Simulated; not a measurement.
# Nb2B3C: further runs on a relaxed guess

The task, for Nb2B3C: see whether it has a gap, which orbitals make up the states near it and how charge is shared.

Computed with an electronic-structure code (DFT PBE, scalar-relativistic, plane waves, PAW, unless a step's input says otherwise).

3 further runs of the same task are left out: 1 that didn't finish, 2 set aside as unsound or not needed.

### 1 The system as given

The structure is tetragonal, space group P-4m2 (No. 115). The conventional cell has a = 3.171 Å, b = 3.171 Å, c = 6.073 Å, α = 90.00°, β = 90.00°, γ = 90.00°. Around Nb (site symmetry 2mm) lie 7 B at 2.25 to 2.40 Å and 2 C at 2.40 Å. B (site symmetry 2mm) has 5 Nb at 2.25 to 2.32 Å as nearest neighbours. Around B (site symmetry -4m2) lie 4 C at 2.24 Å and 4 Nb at 2.40 Å and 4 B at 2.51 Å. C (site symmetry -4m2) is surrounded by 8 B at 2.24 to 2.51 Å and 4 Nb at 2.40 Å.

Coordinates:

```
Nb B C
1.0
     3.17072    0.00000    0.00000
     0.00000    3.17072    0.00000
     0.00000    0.00000    6.07281
Nb B C
2 3 1
Direct
  0.50000 0.00000 0.70277
  0.00000 0.50000 0.29723
  0.50000 0.00000 0.32022
  0.00000 0.50000 0.67978
  0.00000 0.00000 0.00000
  0.50000 0.50000 0.00000
```

The cell was relaxed beforehand at this level, from a database cell with other species swapped in; it is a trial structure. At a tolerance of 0.05 Å it has space group P-4m2 (No. 115); it has 10.18 Å³/atom, an uncorrected energy of +0.46 eV/atom over the elements.

### 2 Bands, states and charges

Input file input.yaml:

```yaml
crystal:
  lattice:
    - [3.1707212422, 0.0, 0.0]
    - [0.0, 3.1707212422, 0.0]
    - [0.0, 0.0, 6.0728078422]
  atoms:
    - { symbol: Nb, position: [0.5, 0.0, 0.7027686182] }
    - { symbol: Nb, position: [0.0, 0.5, 0.2972313818] }
    - { symbol: B, position: [0.5, 0.0, 0.3202159261] }
    - { symbol: B, position: [0.0, 0.5, 0.6797840739] }
    - { symbol: B, position: [0.0, 0.0, 0.0] }
    - { symbol: C, position: [0.5, 0.5, 0.0] }
basis:
  ecutwfc: 420
kpoints:
  mp_grid: { grid: [12, 12, 6] }
  band_path:
    path:
      - [[0.0, 0.0, 0.0], [0.0, 0.5, 0.0], [0.5, 0.5, 0.0], [0.0, 0.0, 0.0], [0.0, 0.0, 0.5], [0.0, 0.5, 0.5], [0.5, 0.5, 0.5], [0.0, 0.0, 0.5]]
      - [[0.0, 0.5, 0.0], [0.0, 0.5, 0.5]]
      - [[0.5, 0.5, 0.0], [0.5, 0.5, 0.5]]
    npoints: 14
hamiltonian:
  xc: pbe
scf:
  occupations: { method: gaussian, width: 0.1 }
  n_extra_bands: 15
output:
  forces: true
  stress: true
  eigenvalues: true
  populations: true
  dos: { projected: true, de: 0.02, nscf_kmesh: { grid: [15, 15, 8] } }
  bader: true
  write_density: true
  write_potential: true
  elf: true
  volumetric_format: npy
```

Launch:

```console
dft run input.yaml --threads 1 --pin off --max-ram 2560MiB --backend cpu --events-out ev --progress --plain --runs-dir out
```

Standard output:

```text
Warning: RAYON_NUM_THREADS=1 ignored (pool sized by the plan → 1); use --threads N
scf.n_extra_bands = 15 over 20 filled bands (N_el = 39.0): the run solves 35 bands
Engine: dft, x86_64-unknown-linux-gnu
Pseudopotentials: kind: paw
Pseudopotential: Nb, paw, valence charge 13, recommended cutoff 420 eV (normal), Nb.paw
Pseudopotential: B, paw, valence charge 3, recommended cutoff 420 eV (normal), B.paw
Pseudopotential: C, paw, valence charge 4, recommended cutoff 420 eV (normal), C.paw
Functional definition: PBE
  parameter kappa = 0.804
  parameter beta = 0.06672455060314922
  exchange = pbe_x(kappa = kappa, mu = beta*pi^2/3)
  correlation = pbe_c(beta = beta)
Crystal: 6 atoms, lattice volume = 61.053 Å³
Basis set: ecut = 420 eV, 1213 PW (Γ), exchange–correlation on 48×48×90 points (8 copies of the dense FFT grid, shifted against one another)
Bands: 35, of which v1, the nominal top of the filled ones, is band 20 counted from 1 (19 counted from 0)
Symmetry: 8 space group operations
Space group: P-4m2 (ITA 115), of the structure as read, at distance tolerance 3.9e-5 Å
k-points: 112 of 864 (time reversal used)
Non-local potential: Nb, projectors of the file, l = 0: 3, l = 1: 2, l = 2: 2, l = 3: 1
Non-local potential: B, projectors of the file, l = 0: 2, l = 1: 2, l = 2: 1
Non-local potential: C, projectors of the file, l = 0: 2, l = 1: 2, l = 2: 1
PAW form: soft (Blöchl's): semilocal exchange-correlation on the pseudo side does not see the compensation charge
PAW one-centre angular grid: Nb, 590 points (default); XC on 64 Gauss nodes
PAW one-centre angular grid: B, 110 points (default); XC on 64 Gauss nodes
PAW one-centre angular grid: C, 110 points (default); XC on 64 Gauss nodes
Initial density: superposition of atomic densities (neutral atoms: chi_scale 0, normalization atom), corrected by the library's trained network
Initial wavefunctions: pseudopotential atomic-orbital guess
Functional: x = pbe(κ = 0.804, μ = 0.2195149727645171), c = pbe(β = 0.06672455060314922)
SCF iter   1: F=—  HF=-9820.498723 eV  |F-HF|=—  |Δ(HF+E_count)|=         —  Δρ=7.31e-3  dr2=4.97e-2  ethr=1.77e-3  ⟨swp⟩=5.0  Hψ=17330  notcnv=0  defer=151
preconditioner: auto → Kerker (q_TF=auto, 2.532 Å⁻¹)  [metal: Δε(μ)=0.031 eV  Ē_g=10.384 eV  σ=0.100 eV  W_gap=0.17  n_scr=16 (ndim 8)  ℏωp=22.8 eV  f_vac=0.000  D(μ)=1.80/eV (n_scr^D=16)]
SCF iter   2: F=—  HF=-9820.494848 eV  |F-HF|=—  |Δ(HF+E_count)|=   3.87e-3  Δρ=4.24e-3  dr2=1.96e-2  ethr=1.28e-4  ⟨swp⟩=1.0  Hψ=4816  notcnv=0  defer=190
SCF iter   3: F=—  HF=-9820.492535 eV  |F-HF|=—  |Δ(HF+E_count)|=   2.31e-3  Δρ=4.11e-4  dr2=2.44e-4  ethr=5.03e-5  ⟨swp⟩=2.0  Hψ=3817  notcnv=0  defer=190
SCF iter   4: F=—  HF=-9820.492474 eV  |F-HF|=—  |Δ(HF+E_count)|=   6.18e-5  Δρ=1.14e-4  dr2=1.94e-5  ethr=6.25e-7  ⟨swp⟩=2.2  Hψ=3940  notcnv=0  defer=190
SCF iter   5: F=—  HF=-9820.492475 eV  |F-HF|=—  |Δ(HF+E_count)|=   1.83e-6  Δρ=2.80e-5  dr2=5.36e-7  ethr=4.98e-8  ⟨swp⟩=2.2  Hψ=3892  notcnv=0  defer=190
SCF iter   6: F=-9820.492475 eV  HF=-9820.492475 eV  |F-HF|=7.78e-9  |Δ(HF+E_count)|=   5.74e-8  Δρ=4.44e-6  dr2=1.64e-8  ethr=2.56e-10  ⟨swp⟩=12.0  Hψ=24800  notcnv=0
SCF 1 converged in 6 iterations: F = -9820.492475 eV  dr2 = 1.64e-8
NSCF: frozen V_eff on 129 k-points
NSCF: frozen V_eff on 180 k-points
SCF converged after 6 iterations
Free energy (F): -9820.492475 eV
Harris-Foulkes:  -9820.492475 eV  (|F-HF|=7.78e-9)
Internal energy: -9820.483031 eV  (E = F + TS)
E sigma→0 (E₀):  -9820.487753 eV
Entropy (-TS):   -0.009444 eV (-1.574 meV/atom)
Fermi energy:    15.598883 eV
--- Per-component energies (eV) ---
  E_band       = -91.500725
  E_kinetic    = 1014.032338
  E_local      = -1622.306495  (includes V_loc(G=0)·N_el)
  E_nonlocal   = 300.586321
  E_hartree    = 521.490125
  E_xc         = -494.982268
  E_vxc        = -599.455206  (∫ρ·V_xc dr)
  E_paw        = -6479.853794  (= ΣΔE_a)
  E_vpaw       = -227.337918  (= ΣTr[D̂ρ^β])
  E_aug_tail   = 0.000008  (compensation charges beyond the density's cutoff)
  E_ewald      = -3059.449267
  E_smearing   = -0.009444  (= −TS)
  E_closure    = -0.000000  (closes the sum)
  Σ components = -9820.492475   (vs F -9820.492475, Δ=0.00e0)
--- Forces (eV/Å), atoms counted from 1 ---
  atom   1  Nb    -0.00000000    -0.00000000    -0.00045445
  atom   2  Nb    -0.00000000     0.00000000     0.00045445
  atom   3  B      0.00000000     0.00000000     0.00536182
  atom   4  B      0.00000000     0.00000000    -0.00536182
  atom   5  B      0.00000000     0.00000000    -0.00000000
  atom   6  C     -0.00000000    -0.00000000     0.00000000
  max |Σ_I F_I| component: 6.58e-16 eV/Å
--- Stress (GPa, compression-positive) ---
        0.042832      -0.000000       0.000000
       -0.000000       0.042832       0.000000
        0.000000       0.000000      -0.029020
  P = ⅓ Tr σ = 0.0189 GPa (0.189 kbar)
--- Band table (eV; the first three rows and the last of 112) ---
  k-point 0: bands = ["-39.0271", "-38.9875", "-15.3869", "-15.0741", "-15.0531", "-15.0531", "-14.9667", "-14.9667", "2.1154", "6.6017", "7.5013", "11.1474", "12.0358", "12.0358", "12.1053", "12.6984", "13.0796", "15.6515", "15.6515", "16.1656", "17.1359", "17.2075", "17.2075", "17.7239", "18.2305", "18.2305", "19.6241", "20.6141", "20.6582", "20.6582", "22.6213", "23.0300", "23.2386", "23.2386", "25.9234"]
  k-point 1: bands = ["-39.0268", "-38.9879", "-15.3766", "-15.0851", "-15.0517", "-15.0517", "-14.9681", "-14.9681", "2.1750", "6.2490", "7.7894", "11.1968", "11.8858", "12.0495", "12.0495", "12.4842", "13.5257", "15.4914", "15.4914", "16.3715", "17.1500", "17.4173", "17.4173", "17.7069", "18.3389", "18.3389", "19.5003", "20.5053", "20.5053", "20.5318", "22.2135", "23.0935", "23.0935", "23.3779", "25.8635"]
  k-point 2: bands = ["-39.0260", "-38.9887", "-15.3534", "-15.1099", "-15.0488", "-15.0488", "-14.9711", "-14.9711", "2.3062", "5.7560", "8.1558", "11.3425", "11.5402", "12.0781", "12.0781", "12.1445", "14.3081", "15.2389", "15.2389", "16.7483", "17.1810", "17.6701", "17.8257", "17.8257", "18.5152", "18.5152", "19.1063", "20.0841", "20.2258", "20.2258", "22.3937", "22.7624", "22.7624", "23.5191", "25.7709"]
  k-point 111: bands = ["-38.9354", "-38.9354", "-15.4616", "-15.4540", "-15.3390", "-15.3356", "-15.1230", "-15.1230", "5.5812", "7.3267", "7.3267", "9.2425", "9.8695", "9.8695", "11.6499", "12.1085", "12.6991", "13.0654", "16.6819", "16.8147", "16.9120", "16.9120", "19.4227", "19.4299", "19.4299", "19.8193", "19.8193", "20.7489", "22.3783", "23.5604", "23.5604", "23.9924", "23.9924", "24.1754", "27.0250"]
--- Löwdin populations: 6 sites ---
  site symbol       q [e]
     0     Nb     12.5160
     1     Nb     12.5160
     2      B      3.2860
     3      B      3.2860
     4      B      3.0827
     5      C      4.2320
  spilling = 0.002086 (of n_electrons = 39.000000)
--- Bader charges: 6 sites ---
  site symbol  charge [e]  shift [e]
     0     Nb      1.3282     0.0023
     1     Nb      1.3282     0.0023
     2      B     -0.7914     0.0019
     3      B     -0.7914     0.0019
     4      B     -0.1031     0.0004
     5      C     -0.9706     0.0005
  estimated error of the sums over rays = 8.1e-4 e
```

Run time: 1.8 min. Hardware: 1 thread of Intel Xeon at 2.70GHz, shared host; peak memory 0.54 GiB.

Per atom:

| atom | Löwdin electrons | Bader charge (e) | Bader volume (Å³) |
| --- | --- | --- | --- |
| Nb1 | 12.52 | +1.33 | 11.5 |
| Nb2 | 12.52 | +1.33 | 11.5 |
| B3 | 3.29 | -0.79 | 9.9 |
| B4 | 3.29 | -0.79 | 9.9 |
| B5 | 3.08 | -0.10 | 8.3 |
| C6 | 4.23 | -0.97 | 10.1 |

From bands.tsv, the levels nearest the Fermi level at the path's corners, in eV from the Fermi level:

| point | band 16 | band 17 | band 18 | band 19 | band 20 | band 21 | band 22 | band 23 |
| --- | --- | --- | --- | --- | --- | --- | --- | --- |
| Γ | -2.90 | -2.52 | 0.05 | 0.05 | 0.57 | 1.54 | 1.61 | 1.61 |
| X | -3.23 | -2.58 | -2.35 | -1.24 | -0.13 | 1.70 | 2.25 | 2.75 |
| M | -3.10 | -3.04 | -2.94 | -0.85 | -0.85 | 1.46 | 1.51 | 3.44 |
| Γ | -2.90 | -2.52 | 0.05 | 0.05 | 0.57 | 1.54 | 1.61 | 1.61 |
| Z | -3.51 | -0.83 | -0.47 | -0.47 | 1.25 | 1.60 | 2.05 | 2.49 |
| R | -3.39 | -3.07 | -2.43 | -0.55 | 0.44 | 0.53 | 2.06 | 2.80 |
| A | -3.49 | -2.90 | -2.53 | 1.08 | 1.22 | 1.31 | 1.31 | 3.82 |
| Z | -3.51 | -0.83 | -0.47 | -0.47 | 1.25 | 1.60 | 2.05 | 2.49 |
| X | -3.23 | -2.58 | -2.35 | -1.24 | -0.13 | 1.70 | 2.25 | 2.75 |
| R | -3.39 | -3.07 | -2.43 | -0.55 | 0.44 | 0.53 | 2.06 | 2.80 |
| M | -3.10 | -3.04 | -2.94 | -0.85 | -0.85 | 1.46 | 1.51 | 3.44 |
| A | -3.49 | -2.90 | -2.53 | 1.08 | 1.22 | 1.31 | 1.31 | 3.82 |

Counts of states by energy window (eV from the Fermi level), total and by projection:

```
from  to  total  Nb 4d  B 2s  B 2p  C 2p
  -8  -7   1.68   0.48  0.50  0.21  0.14
  -7  -6   1.86   0.66  0.66  0.24  0.13
  -6  -5   1.26   0.43  0.24  0.31  0.18
  -5  -4   2.65   0.93  0.24  0.86  0.45
  -4  -3   4.08   1.66  0.15  1.42  0.70
  -3  -2   3.82   1.84  0.10  1.28  0.47
  -2  -1   1.77   0.93  0.03  0.52  0.24
  -1   0   1.88   0.88  0.06  0.68  0.19
   0   1   1.85   0.83  0.10  0.59  0.18
   1   2   2.79   1.15  0.16  0.99  0.21
   2   3   2.01   0.88  0.21  0.64  0.14
   3   4   3.75   2.01  0.25  0.87  0.37
   4   5   4.20   1.88  0.38  1.15  0.51
   5   6   3.54   1.24  0.29  1.18  0.61
```

A further 20 or so states lie below the table's range.

Density in a lattice plane of the grid's cell (edges 3.17 and 6.07 Å, at 0.500 of the third edge), which holds Nb and B and C.

Ten even steps from ' ' (0.13 e/Å³) to '@' (5.13 e/Å³):
```
        ..::::::..      
          ......        
                        
                        
                        
    ..              ..  
    ..              ..  
....                  ..
                        
                        
....                  ..
**++::              ::++
@@@@++::          ::++@@
%%@@##::          ::##@@
@@@@**::          ::**@@
**++--..          ..--++
....                  ..
        ..........      
        ..::::::..      
        ::::::::::      
```
Columns run along the first of these edges and rows up along the second, over one cell in 12 and 20 even steps from the bottom left corner. Atoms in the plane (fractional): Nb at (0.00, 0.30), B at (0.00, 0.68), C at (0.50, 0.00).

ELF in the same plane.

Values, 12 rows by 6 columns:
```
0.06 0.23 0.69 0.68 0.69 0.23
0.28 0.31 0.42 0.59 0.42 0.31
0.11 0.59 0.50 0.28 0.50 0.59
0.02 0.59 0.65 0.29 0.65 0.59
0.52 0.72 0.56 0.26 0.56 0.72
0.37 0.31 0.25 0.22 0.25 0.31
0.73 0.38 0.11 0.26 0.11 0.38
0.32 0.73 0.19 0.29 0.19 0.73
0.45 0.73 0.17 0.28 0.17 0.73
0.62 0.31 0.31 0.59 0.31 0.31
0.15 0.36 0.79 0.68 0.79 0.36
0.10 0.45 0.65 0.01 0.65 0.45
```
Columns run along the first of these edges and rows up along the second, over one cell in 6 and 12 even steps from the bottom left corner. Atoms in the plane (fractional): Nb at (0.00, 0.30), B at (0.00, 0.68), C at (0.50, 0.00).

Both are smooth fields of the valence electrons: close to the nuclei they are not physical.

Outside the cores ELF peaks at 0.81 in the shell around C, 0.7 Å from C; 0.81 beside B, off the lines to its neighbours, 0.8 Å from B.

### 3 Changed: xc_grid 4

Input file input.yaml:

```yaml
crystal:
  lattice:
    - [3.1707212422, 0.0, 0.0]
    - [0.0, 3.1707212422, 0.0]
    - [0.0, 0.0, 6.0728078422]
  atoms:
    - { symbol: Nb, position: [0.5, 0.0, 0.7027686182] }
    - { symbol: Nb, position: [0.0, 0.5, 0.2972313818] }
    - { symbol: B, position: [0.5, 0.0, 0.3202159261] }
    - { symbol: B, position: [0.0, 0.5, 0.6797840739] }
    - { symbol: B, position: [0.0, 0.0, 0.0] }
    - { symbol: C, position: [0.5, 0.5, 0.0] }
basis:
  ecutwfc: 420
  xc_grid: 4
kpoints:
  mp_grid: { grid: [12, 12, 6] }
hamiltonian:
  xc: pbe
scf:
  occupations: { method: gaussian, width: 0.1 }
output:
  forces: true
  eigenvalues: true
  stress: true
```

Launch:

```console
dft run input.yaml --threads 1 --pin off --max-ram 2560MiB --backend cpu --events-out ev --progress --plain --runs-dir out
```

Standard output, shortened:

```text
Warning: RAYON_NUM_THREADS=1 ignored (pool sized by the plan → 1); use --threads N
[...]
[... 5 set-up lines as earlier in the session ...]
[...]
Crystal: 6 atoms, lattice volume = 61.053 Å³
Basis set: ecut = 420 eV, 1213 PW (Γ), exchange–correlation on 96×96×180 points (64 copies of the dense FFT grid, shifted against one another)
Bands: 26, of which v1, the nominal top of the filled ones, is band 20 counted from 1 (19 counted from 0)
[... 2 set-up lines as earlier in the session ...]
k-points: 112 of 864 (time reversal used)
[...]
SCF iter   7: F=-9820.492486 eV  HF=-9820.492486 eV  |F-HF|=7.74e-9  |Δ(HF+E_count)|=   1.28e-8  Δρ=4.39e-6  dr2=1.29e-8  ethr=2.56e-10  ⟨swp⟩=8.2  Hψ=10723  notcnv=0
[...]
SCF converged after 7 iterations
Free energy (F): -9820.492486 eV
[...]
E sigma→0 (E₀):  -9820.487764 eV
Entropy (-TS):   -0.009444 eV (-1.574 meV/atom)
Fermi energy:    15.598892 eV
[...]
--- Forces (eV/Å), atoms counted from 1 ---
  atom   1  Nb    -0.00000000    -0.00000000    -0.00057246
  atom   2  Nb    -0.00000000     0.00000000     0.00057246
  atom   3  B      0.00000000     0.00000000     0.00537939
  atom   4  B      0.00000000     0.00000000    -0.00537939
  atom   5  B      0.00000000     0.00000000    -0.00000000
  atom   6  C     -0.00000000    -0.00000000     0.00000000
[...]
--- Stress (GPa, compression-positive) ---
        0.042678      -0.000000       0.000000
       -0.000000       0.042678       0.000000
        0.000000       0.000000      -0.028745
  P = ⅓ Tr σ = 0.0189 GPa (0.189 kbar)
--- Band table (eV; the first three rows and the last of 112) ---
[... band rows left out ...]
[...]
```

It took 14 s on 1 thread of Intel Xeon at 2.70GHz, shared host; peak memory 0.53 GiB.

| run | ending | energy change | pressure (GPa) | gap (eV) | force (eV/Å) | cycles | time |
| --- | --- | --- | --- | --- | --- | --- | --- |
| step 2 | converged | 0 | 0.0 | 0.00 | 0.01 | 6 | 1.8 min |
| variant | converged | 0.0 meV/atom | 0.0 | 0.00 | 0.01 | 7 | 14 s |

Changing the numerical grids leaves the energy as it was (0.0 meV/atom).

### 4 What came out

```
                 quantity                                  value
                      gap                           none (metal)
states at the Fermi level                   1.97 per eV per cell
            Bader charges  Nb +1.33, B -0.79 to -0.10, C -0.97 e
```

**Reading.** There is no gap at this level. Of the projected weight within 0.25 eV of the Fermi level, the largest part is Nb 4d (49 %) and B 2p (35 %). Charge transfer between the atoms is strong (Bader charges up to 1.3 e).
